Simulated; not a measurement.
# C3H4BN: single points with varied inputs

How do the results and run time of C3H4BN respond when the settings are drawn wide?

Program: an electronic-structure code, Gaussian basis. Level of theory: the settings change from run to run. These are calculated values, not measurements.

## Step 1: The molecule

The structure was relaxed beforehand with PBE0-D4 in a triple-zeta def2 set.

SMILES `C#CBN=C`, 9 atoms, charge 0, spin multiplicity 1.

Atoms are counted from 1 here; the program's logs count them from 0.

Bond lengths: C1–C2 1.206 Å, C1–H6 1.065 Å, C2–B3 1.525 Å, B3–N4 1.360 Å, B3–H7 1.197 Å, N4–C5 1.238 Å, C5–H8 1.095 Å, C5–H9 1.095 Å. Angles: C2–C1–H6 179.9°, C1–C2–B3 178.0°, C2–B3–N4 120.7°, C2–B3–H7 121.5°, N4–B3–H7 117.8°, B3–N4–C5 179.2°, N4–C5–H8 121.5°, N4–C5–H9 121.5°, H8–C5–H9 117.0°.

Coordinates:

```xyz
9
C3H4BN
C     0.6754    2.4834   -0.6294
C     0.7226    1.2913   -0.4539
B     0.8328   -0.2159   -0.2493
N    -0.2212   -0.9311    0.2261
C    -1.1718   -1.5960    0.6577
H     0.6322    3.5365   -0.7839
H     1.8418   -0.8093   -0.4990
H    -1.9101   -2.0427   -0.0160
H    -1.3132   -1.7624    1.7304
```

## Step 2: r2SCAN/def2-TZVP

Set apart from the defaults: a grid of angular degree 47, finite nuclei, D3(BJ) dispersion.

File in.yaml:

```yaml
crystal:
  periodic: [false, false, false]
  atoms:
    - {symbol: C, position_ang: [0.675387, 2.483374, -0.629375]}
    - {symbol: C, position_ang: [0.722633, 1.291289, -0.453858]}
    - {symbol: B, position_ang: [0.832772, -0.215949, -0.249289]}
    - {symbol: N, position_ang: [-0.221191, -0.931126, 0.226130]}
    - {symbol: C, position_ang: [-1.171793, -1.596019, 0.657698]}
    - {symbol: H, position_ang: [0.632156, 3.536496, -0.783884]}
    - {symbol: H, position_ang: [1.841837, -0.809299, -0.499029]}
    - {symbol: H, position_ang: [-1.910055, -2.042688, -0.016036]}
    - {symbol: H, position_ang: [-1.313248, -1.762379, 1.730442]}
basis:
  gaussian: {orbitals: def2-TZVP, final_grid: {core_spheres: 20, valence_spheres: 16, degree: 47}, nuclear_model: gaussian}
hamiltonian: {xc: {name: r2SCAN}, dispersion: d3bj}
output: {forces: true}
```

Run with:

```
> dft run in.yaml --threads 2 --pin off --events-out ev --progress --plain --max-ram 4352MiB
```

Output, shortened:

```text
Warning: the engine holds no damping parameters fitted to this dispersion correction and functional, so the run takes those fitted to r2scan beside the three-body term, which d3bj leaves out (hamiltonian.dispersion, under Limitations)
Functional definition: r2SCAN
  name "r2SCAN"
  cite "Furness, Kaplan, Ning, Perdew & Sun, J. Phys. Chem. Lett. 11, 8208 (2020) doi:10.1021/acs.jpclett.0c02405"
  cite "Furness, Kaplan, Ning, Perdew & Sun, J. Phys. Chem. Lett. 11, 9248 (2020) doi:10.1021/acs.jpclett.0c03077"
  parent r2scan
[...]
1040 factors; their error is unknown
[...]
mean field -5339.32639496 eV, -196.2166258893 hartree, gradient 4.7e-5 eV, S^2 0.000000; 0 other end points of the search recorded, 0 dependent functions left out
[...]
reference -5339.32640788 eV, -196.2166263642 hartree; 17, 17 occupied and 162, 162 virtual orbitals, 1040 factors
Total energy: -5339.37050684 eV, -196.2182469709 hartree
Atom 0 at     0.675387     2.483374    -0.629375 Å, force    -0.013767     0.387763    -0.057521 eV/Å
Atom 1 at     0.722633     1.291289    -0.453858 Å, force     0.020045    -0.421003     0.060759 eV/Å
Atom 2 at     0.832772    -0.215949    -0.249289 Å, force     0.061389     0.147881    -0.044722 eV/Å
Atom 3 at    -0.221191    -0.931126     0.226130 Å, force     0.142924     0.091917    -0.063692 eV/Å
Atom 4 at    -1.171793    -1.596019     0.657698 Å, force    -0.190241    -0.134636     0.086697 eV/Å
Atom 5 at     0.632156     3.536496    -0.783884 Å, force     0.002276    -0.038018     0.005300 eV/Å
Atom 6 at     1.841837    -0.809299    -0.499029 Å, force     0.008326    -0.011492    -0.000961 eV/Å
Atom 7 at    -1.910055    -2.042688    -0.016036 Å, force    -0.023702    -0.015098    -0.016819 eV/Å
Atom 8 at    -1.313248    -1.762379     1.730442 Å, force    -0.007250    -0.007314     0.030961 eV/Å
Dipole moment:    -0.370952    -0.206867     0.159962 e Å
```

Run time: 5.5 s. Hardware: 2 threads of Intel Xeon at 2.70GHz, shared host.

Largest force 0.426 eV/Å, dipole 2.18 D.

## Step 3: wB97X/def2-SVPD

Set apart from the defaults: charge -1, multiplicity 2, restricted open-shell orbitals, atoms shaken by 0.03 Å.

File in.yaml:

```yaml
crystal:
  periodic: [false, false, false]
  atoms:
    - {symbol: C, position_ang: [0.655016, 2.425176, -0.596108]}
    - {symbol: C, position_ang: [0.708271, 1.274093, -0.510568]}
    - {symbol: B, position_ang: [0.858370, -0.189249, -0.285243]}
    - {symbol: N, position_ang: [-0.217429, -0.993004, 0.240986]}
    - {symbol: C, position_ang: [-1.140194, -1.624320, 0.693978]}
    - {symbol: H, position_ang: [0.632942, 3.573754, -0.778142]}
    - {symbol: H, position_ang: [1.849133, -0.837185, -0.538360]}
    - {symbol: H, position_ang: [-1.903216, -2.082498, -0.029912]}
    - {symbol: H, position_ang: [-1.311146, -1.778935, 1.744032]}
basis:
  gaussian: {orbitals: def2-SVPD}
total_charge: -1
magnetization: {spin_polarized: false, initial_magnetization: 1}
hamiltonian: {xc: {name: wB97X}}
```

Launched as before.

Output, shortened:

```text
Functional definition: wB97X
  name "wB97X"
  cite "Chai & Head-Gordon, J. Chem. Phys. 128, 084106 (2008) doi:10.1063/1.2834918"
  cite "Becke, J. Chem. Phys. 107, 8554 (1997) doi:10.1063/1.475007"
[...]
  # The coefficients of nought are those of the uniform gas.
[...]
      + exact_x_lr(omega)
[...]
      + integral(e_c_pw_opposite_spin*poly(b97_u_opposite, 1, cos1, cos2, cos3, cos4))
1097 factors; their error is unknown
427 factors; integrals over basis functions are off by at most 1.3e-5 eV
[...]
mean field -5333.66194087 eV, -196.0084610412 hartree, gradient 3.2e-5 eV, S^2 0.750000; 4 other end points of the search recorded, 0 dependent functions left out
reference -5333.66190857 eV, -196.0084598540 hartree; 18, 17 occupied and 114, 115 virtual orbitals, 1097 factors
Total energy: -5333.66190857 eV, -196.0084598540 hartree
```

Wall time 28 s (2 threads of Intel Xeon at 2.70GHz, shared host); peak memory 0.6 GiB.

## Step 4: SPW92/ANO-RCC-VTZP

This run has charge -1, multiplicity 2, a point charge of 1.00 e beside it, high accuracy, the search for lower states set to off.

File in.yaml:

```yaml
crystal:
  periodic: [false, false, false]
  atoms:
    - {symbol: C, position_ang: [0.675387, 2.483374, -0.629375]}
    - {symbol: C, position_ang: [0.722633, 1.291289, -0.453858]}
    - {symbol: B, position_ang: [0.832772, -0.215949, -0.249289]}
    - {symbol: N, position_ang: [-0.221191, -0.931126, 0.226130]}
    - {symbol: C, position_ang: [-1.171793, -1.596019, 0.657698]}
    - {symbol: H, position_ang: [0.632156, 3.536496, -0.783884]}
    - {symbol: H, position_ang: [1.841837, -0.809299, -0.499029]}
    - {symbol: H, position_ang: [-1.910055, -2.042688, -0.016036]}
    - {symbol: H, position_ang: [-1.313248, -1.762379, 1.730442]}
basis:
  gaussian: {orbitals: ANO-RCC-VTZP, point_charges: [{charge: 1.00, position_ang: [4.627, -0.146, 0.097]}]}
total_charge: -1
magnetization: {spin_polarized: true, initial_magnetization: 1}
hamiltonian: {xc: {name: SPW92}}
accuracy: high
scf: {lower_state_search: off}
```

The command is unchanged.

Output, shortened:

```text
Functional definition: SPW92
  name "SPW92"
  cite "Dirac, Proc. Camb. Phil. Soc. 26, 376 (1930) doi:10.1017/S0305004100016108"
  cite "Slater, Phys. Rev. 81, 385 (1951) doi:10.1103/PhysRev.81.385"
  cite "Perdew & Wang, Phys. Rev. B 45, 13244 (1992) doi:10.1103/PhysRevB.45.13244"
[...]
3757 factors; integrals over basis functions are off by at most 3.2e-9 eV
[...]
mean field -5300.00598875 eV, -194.7716276134 hartree, gradient 3.8e-8 eV, S^2 0.750298; 0 other end points of the search recorded, 0 dependent functions left out
reference -5300.00599399 eV, -194.7716278060 hartree; 18, 17 occupied and 188, 189 virtual orbitals, 3757 factors
Total energy: -5300.00599399 eV, -194.7716278060 hartree
Relativity: scalar
Checks for a lower state left out: stability, starts, cluster_reference, orbital_swaps, neighbouring_geometries, increment
```

Run time: 1.8 min. Hardware: 2 threads of Intel Xeon at 2.70GHz, shared host; peak memory 0.98 GiB.

⟨S²⟩ 0.750.

## Step 5: RPA/def2-TZVPP

This run has charge +1, multiplicity 2, restricted open-shell orbitals, atoms shaken by 0.15 Å.

File in.yaml:

```yaml
crystal:
  periodic: [false, false, false]
  atoms:
    - {symbol: C, position_ang: [0.449049, 2.331425, -0.722404]}
    - {symbol: C, position_ang: [0.776053, 1.420407, -0.251354]}
    - {symbol: B, position_ang: [1.021779, -0.216342, -0.504627]}
    - {symbol: N, position_ang: [-0.266770, -1.037071, 0.359429]}
    - {symbol: C, position_ang: [-1.131666, -1.505801, 0.528222]}
    - {symbol: H, position_ang: [0.750692, 3.476911, -0.727422]}
    - {symbol: H, position_ang: [1.975550, -0.770797, -0.502698]}
    - {symbol: H, position_ang: [-2.216376, -2.100173, 0.086477]}
    - {symbol: H, position_ang: [-1.254832, -1.595423, 1.503100]}
basis:
  gaussian: {orbitals: def2-TZVPP}
total_charge: 1
magnetization: {spin_polarized: false, initial_magnetization: 1}
hamiltonian: {xc: {name: HF}}
correlation: {method: rpa}
```

Same command.

Output:

```text
Functional definition: HF
  name "HF"
  cite "Fock, Z. Phys. 61, 126 (1930) doi:10.1007/BF01340294"
  parent pbe
  exchange = exact_x
  correlation = 0
1265 factors; integrals over basis functions are off by at most 1.1e-3 eV
mean field evaluation 1: about -5283.5187 eV, gradient 5.9e1 eV
mean field evaluation 2: about -5283.5332 eV, gradient 5.9e1 eV
mean field evaluation 4: about -5291.6869 eV, gradient 6.7e0 eV
mean field evaluation 8: about -5291.8441 eV, gradient 6.1e-1 eV
mean field evaluation 16: about -5287.8253 eV, gradient 1.0e1 eV
mean field -5291.85493325 eV, -194.4720818487 hartree, gradient 4.7e-6 eV, S^2 0.750000; 2 other end points of the search recorded, 0 dependent functions left out
mean field evaluation 32: about -5292.1347 eV, gradient 1.0e0 eV
5 core orbitals not correlated: weight in the atoms' cores, before any rotation towards them, 1.000 or more for the frozen orbitals, at most 0.000 for the correlated occupied ones
reference -5291.85493325 eV, -194.4720818487 hartree; 12, 11 occupied and 194, 195 virtual orbitals, 1265 factors
Total energy: -5314.41168110 eV, -195.3010270427 hartree
```

Run time: 29 s. Hardware: 2 threads of Intel Xeon at 2.70GHz, shared host; peak memory 0.47 GiB.

## Step 6: B97M-V/cc-pVTZ-DK

Options: charge -1, multiplicity 2.

File in.yaml:

```yaml
crystal:
  periodic: [false, false, false]
  atoms:
    - {symbol: C, position_ang: [0.675387, 2.483374, -0.629375]}
    - {symbol: C, position_ang: [0.722633, 1.291289, -0.453858]}
    - {symbol: B, position_ang: [0.832772, -0.215949, -0.249289]}
    - {symbol: N, position_ang: [-0.221191, -0.931126, 0.226130]}
    - {symbol: C, position_ang: [-1.171793, -1.596019, 0.657698]}
    - {symbol: H, position_ang: [0.632156, 3.536496, -0.783884]}
    - {symbol: H, position_ang: [1.841837, -0.809299, -0.499029]}
    - {symbol: H, position_ang: [-1.910055, -2.042688, -0.016036]}
    - {symbol: H, position_ang: [-1.313248, -1.762379, 1.730442]}
basis:
  gaussian: {orbitals: cc-pVTZ-DK}
total_charge: -1
magnetization: {spin_polarized: true, initial_magnetization: 1}
hamiltonian: {xc: {name: B97M-V}}
```

Launched as before.

Output, shortened:

```text
Functional definition: B97M-V
  name "B97M-V"
  cite "Mardirossian & Head-Gordon, J. Chem. Phys. 142, 074111 (2015) doi:10.1063/1.4907719"
  cite "Becke, J. Chem. Phys. 107, 8554 (1997) doi:10.1063/1.475007"
  cite "Vydrov & Van Voorhis, J. Chem. Phys. 133, 244103 (2010) doi:10.1063/1.3521275"
  # Of w^i u^j: cxij and so on, Table III.
[...]
  gx(w, u) = cx00 + cx01*u + cx02*u^2 + (cx10 + cx11*u)*w
  gss(w, u) = css00 + css02*u^2 + css10*w + (css32*w^3 + css42*w^4)*u^2
  gos(w, u) = cos00 + cos01*u + cos03*u^3 + cos10*w + cos32*w^3*u^2
[...]
      + integral(e_c_pw_mod_opposite_spin*gos(b97_w_opposite, b97_u_opposite)) + vv10(b, c)
1126 factors; their error is unknown
[...]
mean field -5343.90940103 eV, -196.3850482559 hartree, gradient 1.6e-5 eV, S^2 0.755478; 6 other end points of the search recorded, 0 dependent functions left out
reference -5343.90946209 eV, -196.3850504997 hartree; 18, 17 occupied and 188, 189 virtual orbitals, 1126 factors
Total energy: -5343.90946209 eV, -196.3850504997 hartree
Relativity: scalar
```

It took 53 s on 2 threads of Intel Xeon at 2.70GHz, shared host; peak memory 0.67 GiB.

⟨S²⟩ 0.755.

[end of part 1 of 2]
